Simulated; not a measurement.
# CoMo (P-6m2): reference runs

How does CoMo come out in PBE? The cell is run as given and disturbed.

All numbers are computed with an electronic-structure code; they aren't measurements. Logs are shortened: lines on timing, memory, paths and dates and some standing lists are left out, and cuts for length are marked.

## 1. The structure

It takes space group P-6m2 (No. 187, hexagonal). Conventional cell: a = 2.695 Å, b = 2.695 Å, c = 4.184 Å, α = 90.00°, β = 90.00°, γ = 120.00°. Mo (site symmetry -6m2) is surrounded by 6 Co at 2.61 Å and 6 Mo at 2.69 Å. Around Co (site symmetry -6m2) lie 6 Mo at 2.61 Å and 6 Co at 2.69 Å.

The cell comes from a database or a generator and needn't be the stable form of this composition.

## 2. Single point, PBE, collinear spin, ferromagnetic start

The input, input.yaml:

```yaml
crystal:
  lattice:
    - [2.6949279053, 0.0, 0.0]
    - [-1.3474639526, 2.3338760273, 0.0]
    - [0.0, 0.0, 4.183618]
  atoms:
    - { symbol: Mo, position: [0.3333333333, 0.6666666667, 0.0], spin: 1.0 }
    - { symbol: Co, position: [0.6666666667, 0.3333333333, 0.5], spin: 2.0 }
kpoints:
  mp_grid: { grid: [11, 11, 7] }
scf:
  occupations: { method: fermi_dirac, width: 0.05 }
hamiltonian:
  xc: pbe
  pseudopotentials: { kind: all_electron, lapw: { basis_error: 0.001 } }
magnetization:
  spin_polarized: true
output:
  forces: true
  stress: true
  eigenvalues: true
  populations: true
```

Potentials or basis: all-electron LAPW, scalar-relativistic.

The run is started by

```bash
dft run input.yaml --threads 2 --pin off --max-ram 6144MiB --backend cpu --events-out ev --progress --plain --runs-dir out
```

Log:

```text
Warning: RAYON_NUM_THREADS=2 ignored (pool sized by the plan → 2); use --threads N
Mo: projections on atomic orbitals take those of the free atom 1s2 2s2 2p6 3s2 3p6 3d10 4s2 4p6 4d5 5s1, of charge +0.00 (hamiltonian.pseudopotentials.projection_atoms)
Co: projections on atomic orbitals take those of the free atom 1s2 2s2 2p6 3s2 3p6 3d7 4s2, of charge +0.00 (hamiltonian.pseudopotentials.projection_atoms)
LAPW: plane waves up to 8.519 Å⁻¹, error target 1.0e-3 eV per atom; small_component_spin mean_spin; Co in spheres of 1.303 Å, 17 of its electrons in bands, Dirac shells []; Mo in spheres of 1.304 Å, 30 of its electrons in bands, Dirac shells [] (how accurate: hamiltonian.pseudopotentials.lapw.basis_error, Limitations)
Engine: dft, x86_64-unknown-linux-gnu
Pseudopotentials: kind: all_electron
Pseudopotential: Mo, LAPW, valence charge 30, lapw/all_electron/scalar/gaussian/Mo, Koelling and Harmon's equation, gaussian nucleus
Pseudopotential: Co, LAPW, valence charge 17, lapw/all_electron/scalar/gaussian/Co, Koelling and Harmon's equation, gaussian nucleus
Functional definition: PBE
  parameter kappa = 0.804
  parameter beta = 0.06672455060314922
  exchange = pbe_x(kappa = kappa, mu = beta*pi^2/3)
  correlation = pbe_c(beta = beta)
Crystal: 2 atoms, lattice volume = 26.313 Å³
Basis set: ecut = 276.51468823587277 eV, 287 PW (Γ), exchange–correlation at level 2
Bands: 30, of which v1, the nominal top of the filled ones, is band 24 counted from 1 (23 counted from 0)
Symmetry: 12 space group operations
Space group: P-6m2 (ITA 187), of the structure as read, at distance tolerance 3.0e-5 Å
Magnetic group: BNS 187.209 (UNI 1439), of the structure as read, at distance tolerance 3.0e-5 Å
k-points: 64 of 847 (time reversal used)
Non-local potential: Mo, projectors of the file, none
Non-local potential: Co, projectors of the file, none
Initial density: superposition of atomic densities (chi_scale 0.1, normalization cell)
Starting moments: Σ|m| = 3 μB on 2 of 2 sites
Initial wavefunctions: plane waves of lowest kinetic energy (no species holds an atomic orbital)
Functional: x = pbe(κ = 0.804, μ = 0.2195149727645171), c = pbe(β = 0.06672455060314922)
iter 1 solved again at ethr=3.08e-3 eV; its pass at ethr=1.00e-1 eV (dr2=1.45e0 eV) is discarded
SCF iter   1: F=—  HF=-148094.610334 eV  |F-HF|=—  |Δ(HF+E_count)|=         —  Δρ=5.48e-2 (↑5.18e-2 ↓5.48e-2)  dr2=1.45e0  dr2_m=4.90e-1  M=0.883 μB ∫|m|=0.917 μB  β_m=0.30  ethr=3.08e-3  ⟨swp⟩=2.0  Hψ=24644  notcnv=0
Mixer restart at iter 1: flushing history
preconditioner: auto → Kerker (q_TF=auto, 3.005 Å⁻¹)  [metal: Δε(μ)=0.003 eV  Ē_g=8.152 eV  σ=0.050 eV  W_gap=0.02  n_scr=10 (ndim 8)  ℏωp=28.0 eV  f_vac=0.000  D(μ)=2.31/eV (n_scr^D=22)]
spin=Collinear: Kerker preconditioning applied to the charge; magnetization (m = ρ↑ − ρ↓) channel mixes plain (no charge-response kernel on spin).
SCF iter   2: F=—  HF=-148094.818820 eV  |F-HF|=—  |Δ(HF+E_count)|=   2.08e-1  Δρ=3.81e-2 (↑3.79e-2 ↓3.81e-2)  dr2=4.78e-1  dr2_m=2.74e-1  M=0.765 μB ∫|m|=0.830 μB  β_m=0.60  ethr=3.08e-3  ⟨swp⟩=2.0  Hψ=11402  notcnv=0
SCF iter   3: F=—  HF=-148095.225363 eV  |F-HF|=—  |Δ(HF+E_count)|=         —  Δρ=2.26e-2 (↑1.50e-2 ↓2.26e-2)  dr2=8.15e-1  dr2_m=1.66e-2  M=0.528 μB ∫|m|=0.663 μB  β_m=0.60  ethr=1.02e-3  ⟨swp⟩=2.1  Hψ=11399  notcnv=0
Mixer restart at iter 3: flushing history
SCF iter   4: F=—  HF=-148095.473927 eV  |F-HF|=—  |Δ(HF+E_count)|=   2.49e-1  Δρ=2.01e-2 (↑2.01e-2 ↓1.49e-2)  dr2=6.18e-1  dr2_m=5.89e-3  M=0.454 μB ∫|m|=0.628 μB  β_m=0.29  ethr=1.02e-3  ⟨swp⟩=3.0  Hψ=11606  notcnv=0
iter 5 solved again at ethr=4.06e-5 eV; its pass at ethr=1.02e-3 eV (dr2=1.91e-2 eV) is discarded
SCF iter   5: F=—  HF=-148095.064841 eV  |F-HF|=—  |Δ(HF+E_count)|=   4.09e-1  Δρ=5.54e-3 (↑5.54e-3 ↓4.35e-3)  dr2=1.91e-2  dr2_m=1.42e-3  M=0.548 μB ∫|m|=0.716 μB  β_m=0.51  ethr=4.06e-5  ⟨swp⟩=2.0  Hψ=18585  notcnv=0
SCF iter   6: F=—  HF=-148095.037552 eV  |F-HF|=—  |Δ(HF+E_count)|=         —  Δρ=3.70e-3 (↑3.36e-3 ↓3.70e-3)  dr2=2.45e-2  dr2_m=4.81e-4  M=0.555 μB ∫|m|=0.726 μB  β_m=0.70  ethr=4.05e-5  ⟨swp⟩=2.7  Hψ=11628  notcnv=0
the basis was enlarged: its passes take 893.7 KiB over the memory plan, 2 of 2 planned eigensolver slots
SCF iter   7: F=—  HF=-148095.039113 eV  |F-HF|=—  |Δ(HF+E_count)|=   1.56e-3  Δρ=8.65e-4 (↑6.90e-4 ↓8.65e-4)  dr2=1.41e-3  dr2_m=3.32e-5  M=0.546 μB ∫|m|=0.723 μB  β_m=0.85  ethr=4.05e-5  ⟨swp⟩=2.0  Hψ=10203  notcnv=0
SCF iter   8: F=—  HF=-148095.039060 eV  |F-HF|=—  |Δ(HF+E_count)|=   5.30e-5  Δρ=3.21e-4 (↑3.21e-4 ↓2.33e-4)  dr2=1.33e-4  dr2_m=4.73e-6  M=0.548 μB ∫|m|=0.722 μB  β_m=0.75  ethr=3.00e-6  ⟨swp⟩=2.0  Hψ=11019  notcnv=0
SCF iter   9: F=—  HF=-148095.038951 eV  |F-HF|=—  |Δ(HF+E_count)|=   1.10e-4  Δρ=2.01e-4 (↑1.49e-4 ↓2.01e-4)  dr2=1.22e-5  dr2_m=4.59e-6  M=0.548 μB ∫|m|=0.722 μB  β_m=0.68  ethr=2.83e-7  ⟨swp⟩=2.0  Hψ=11019  notcnv=0
SCF iter  10: F=—  HF=-148095.038948 eV  |F-HF|=—  |Δ(HF+E_count)|=   2.62e-6  Δρ=1.33e-4 (↑1.06e-4 ↓1.33e-4)  dr2=4.19e-6  dr2_m=2.46e-6  M=0.549 μB ∫|m|=0.723 μB  β_m=0.84  ethr=2.60e-8  ⟨swp⟩=2.0  Hψ=11018  notcnv=0
SCF iter  11: F=—  HF=-148095.038948 eV  |F-HF|=—  |Δ(HF+E_count)|=   1.74e-7  Δρ=6.14e-5 (↑5.45e-5 ↓6.14e-5)  dr2=1.80e-7  dr2_m=7.80e-7  M=0.550 μB ∫|m|=0.724 μB  β_m=0.92  ethr=8.92e-9  ⟨swp⟩=2.0  Hψ=11018  notcnv=0
SCF iter  12: F=—  HF=-148095.038948 eV  |F-HF|=—  |Δ(HF+E_count)|=   1.64e-7  Δρ=2.72e-5 (↑2.72e-5 ↓2.21e-5)  dr2=2.60e-7  dr2_m=8.70e-8  M=0.551 μB ∫|m|=0.726 μB  β_m=0.96  ethr=3.84e-10  ⟨swp⟩=2.9  Hψ=11417  notcnv=0
SCF iter  13: F=—  HF=-148095.038948 eV  |F-HF|=—  |Δ(HF+E_count)|=   7.54e-9  Δρ=6.42e-6 (↑6.42e-6 ↓4.17e-6)  dr2=5.74e-8  dr2_m=1.03e-9  M=0.551 μB ∫|m|=0.726 μB  β_m=0.90  ethr=3.84e-10  ⟨swp⟩=2.5  Hψ=11113  notcnv=0
SCF iter  14: F=—  HF=-148095.038948 eV  |F-HF|=—  |Δ(HF+E_count)|=   2.75e-8  Δρ=4.40e-6 (↑2.88e-6 ↓4.40e-6)  dr2=1.70e-8  dr2_m=4.29e-10  M=0.551 μB ∫|m|=0.726 μB  β_m=0.72  ethr=1.22e-10  ⟨swp⟩=2.0  Hψ=11018  notcnv=0
SCF iter  15: F=—  HF=-148095.038948 eV  |F-HF|=—  |Δ(HF+E_count)|=   2.21e-9  Δρ=1.86e-6 (↑1.16e-6 ↓1.86e-6)  dr2=2.83e-9  dr2_m=9.84e-11  M=0.551 μB ∫|m|=0.726 μB  β_m=0.86  ethr=3.62e-11  ⟨swp⟩=2.0  Hψ=11018  notcnv=0
SCF iter  16: F=-148095.038948 eV  HF=-148095.038948 eV  |F-HF|=3.99e-9  |Δ(HF+E_count)|=  4.07e-10  Δρ=8.76e-7 (↑6.86e-7 ↓8.76e-7)  dr2=1.62e-9  dr2_m=3.15e-12  M=0.551 μB ∫|m|=0.726 μB  ethr=6.92e-12 (applied; sched 6.02e-12)  ⟨swp⟩=2.0  Hψ=11018  notcnv=0
SCF 1 converged in 16 iterations: F = -148095.038948 eV  dr2 = 1.62e-9
SCF converged after 16 iterations
Magnetization: 0.5509 μB (23.7755 up, 23.2245 down)
Absolute magnetization: 0.7260 μB (∫|ρ↑−ρ↓|)
Spin contamination: 0.0281 ħ² per cell (⟨S²⟩ above its minimum at these occupations)
Per-site moments (μB) at R_I (Å): [(-0.04862616790071783, 1.3035620243426853), (0.6299057834132213, 1.3034560988759158)]
Free energy (F): -148095.038948 eV
Harris-Foulkes:  -148095.038948 eV  (|F-HF|=3.99e-9)
Internal energy: -148095.022957 eV  (E = F + TS)
E sigma→0 (E₀):  -148095.030952 eV
Entropy (-TS):   -0.015991 eV (-7.996 meV/atom)
Fermi energy:    21.549332 eV
--- Per-component energies (eV) ---
  E_band       = -4317.053523
  E_kinetic    = 152660.021615
  E_xc         = -4995.897366
  E_electrostatic = -295759.147206  (all electrons and nuclei)
  E_smearing   = -0.015991  (= −TS)
  E_closure    = 0.000000  (closes the sum)
  E_atoms      = -148076.212487  (free atoms, spherical and without spin; not in F)
  Σ components = -148095.038948   (vs F -148095.038948, Δ=0.00e0)
  Basis errors (estimates in eV, not in F): energy 2.4e-4 per atom: plane waves 2.0e-4 (1.0e-4 summed), levels above the bands 1.9e-99, relativity 3.1e-8, radial functions 4.1e-5, core shells 6.2e-7; eigenvalues (radial functions only) 1.6e-6; not estimated: angular momenta, meshes, grids; target (lapw.basis_error) 1.0e-3; muffin-tin radii Co 1.303 Å, Mo 1.304 Å
--- Forces (eV/Å), atoms counted from 1 ---
  atom   1  Mo    -0.00000000     0.00000000     0.00000000
  atom   2  Co     0.00000000     0.00000000     0.00000000
  max |Σ_I F_I| component: 1.91e-17 eV/Å
--- Stress (GPa, compression-positive) ---
        1.175302      -0.000000       0.000000
        0.000000       1.175302       0.000000
        0.000000       0.000000       3.749753
  P = ⅓ Tr σ = 2.0335 GPa (20.335 kbar)
--- Band table (eV; the first three rows and the last of 128) ---
  k-point 0 ↑: bands = ["-353.8969", "-353.8769", "-353.8769", "-195.7732", "-195.7732", "-195.7642", "-195.7512", "-195.7512", "-73.6625", "-39.2887", "-36.9093", "-36.8998", "-36.8998", "-13.4169", "-12.5079", "-12.5079", "13.7981", "16.7030", "19.7401", "19.7401", "20.1183", "20.3556", "20.3556", "21.0664", "21.0664", "22.9669", "24.4167", "24.4167", "31.7729", "35.8217"]
  k-point 1 ↑: bands = ["-353.8969", "-353.8769", "-353.8769", "-195.7732", "-195.7732", "-195.7642", "-195.7512", "-195.7512", "-73.6625", "-39.2907", "-36.9066", "-36.8998", "-36.8998", "-13.4229", "-12.5079", "-12.5079", "14.0323", "16.7335", "19.6881", "19.6881", "20.0202", "20.2619", "20.2619", "21.2367", "21.2367", "22.3416", "24.4165", "24.4165", "32.4882", "35.7503"]
  k-point 2 ↑: bands = ["-353.8969", "-353.8769", "-353.8769", "-195.7732", "-195.7732", "-195.7642", "-195.7512", "-195.7512", "-73.6625", "-39.2952", "-36.9004", "-36.8998", "-36.8998", "-13.4363", "-12.5080", "-12.5080", "14.6917", "16.7395", "19.6167", "19.6167", "19.7729", "20.0659", "20.0659", "21.0814", "21.5756", "21.5756", "24.3980", "24.3980", "33.8799", "35.6521"]
  k-point 63 ↓: bands = ["-353.9008", "-353.8808", "-353.8808", "-195.7785", "-195.7785", "-195.7698", "-195.7564", "-195.7564", "-72.8871", "-39.0240", "-36.3836", "-36.1258", "-36.1049", "-13.7492", "-13.4539", "-13.1920", "17.6102", "18.6050", "18.7298", "19.1953", "19.9912", "20.1271", "21.5102", "21.6761", "22.4419", "24.0993", "26.8283", "29.9461", "30.9649", "32.7745"]
--- Löwdin populations: 2 sites ---
  site symbol       q [e]    m [muB]
     0     Mo     42.1531    -0.0598
     1     Co     26.6133     0.6310
  spilling = 0.003385 (of n_electrons = 69.000000)
```

It took 47 s on 2 threads of Intel Xeon at 2.70GHz, shared host; peak memory 0.56 GiB.

What came out:

- Free energy: -148095.0389 eV
- Pressure: 2.0 GPa
- Band gap on the k mesh: none (metal or under the smearing width)
- Net moment: 0.55 μB per cell
- Absolute moment: 0.73 μB per cell
- Site moments: Mo -0.05; Co +0.63 μB

## 3. Single point, PBE, collinear spin, ferromagnetic start (atoms moved at random, drawn with an rms of 0.05 Å)

input.yaml: that of step 2 with these lines changed.

```diff
@@ -6,4 +6,4 @@
   atoms:
-    - { symbol: Mo, position: [0.3333333333, 0.6666666667, 0.0], spin: 1.0 }
-    - { symbol: Co, position: [0.6666666667, 0.3333333333, 0.5], spin: 2.0 }
+    - { symbol: Mo, position: [0.338245, 0.677687, -0.00382], spin: 1.0 }
+    - { symbol: Co, position: [0.648248, 0.33124, 0.495901], spin: 2.0 }
 kpoints:
```

Potentials or basis: all-electron LAPW, scalar-relativistic.

The run is started by

```bash
dft run input.yaml --threads 2 --pin off --max-ram 6144MiB --backend cpu --events-out ev --progress --plain --runs-dir out
```

It took 3.9 min on 2 threads of Intel Xeon at 2.70GHz, shared host; peak memory 1.7 GiB.

It converged, with:

```
Free energy            : -148095.0339 eV
Pressure               : 2.1 GPa
Largest force          : 0.183 eV/Å
Band gap on the k mesh : none (metal or under the smearing width)
Net moment             : 0.56 μB per cell
Absolute moment        : 0.73 μB per cell
Site moments           : Mo -0.05; Co +0.63 μB
```

Forces on the atoms (eV/Å):
```
Mo  -0.151 -0.103 -0.008
Co   0.151  0.103  0.008
```

Stress tensor (GPa, compression positive):
```
 0.68 -0.80  0.01
-0.80  1.75  0.00
 0.01  0.00  3.90
```

Levels at points of the mesh, in eV from the Fermi level:
Spin up:
| k point | band 22 | band 23 | band 24 | band 25 | band 26 | band 27 |
| --- | --- | --- | --- | --- | --- | --- |
| (0.00, 0.00, 0.00) | -1.26 | -1.14 | -0.49 | -0.46 | 1.41 | 2.79 |
Spin down:
```tsv
k point	band 19	band 20	band 21	band 22	band 23	band 24	band 25	band 26	band 27	band 28
(0.00, 0.00, 0.00)	-1.15	-1.10	-1.04	-0.83	-0.67	-0.43	-0.37	1.38	2.79	2.95
```
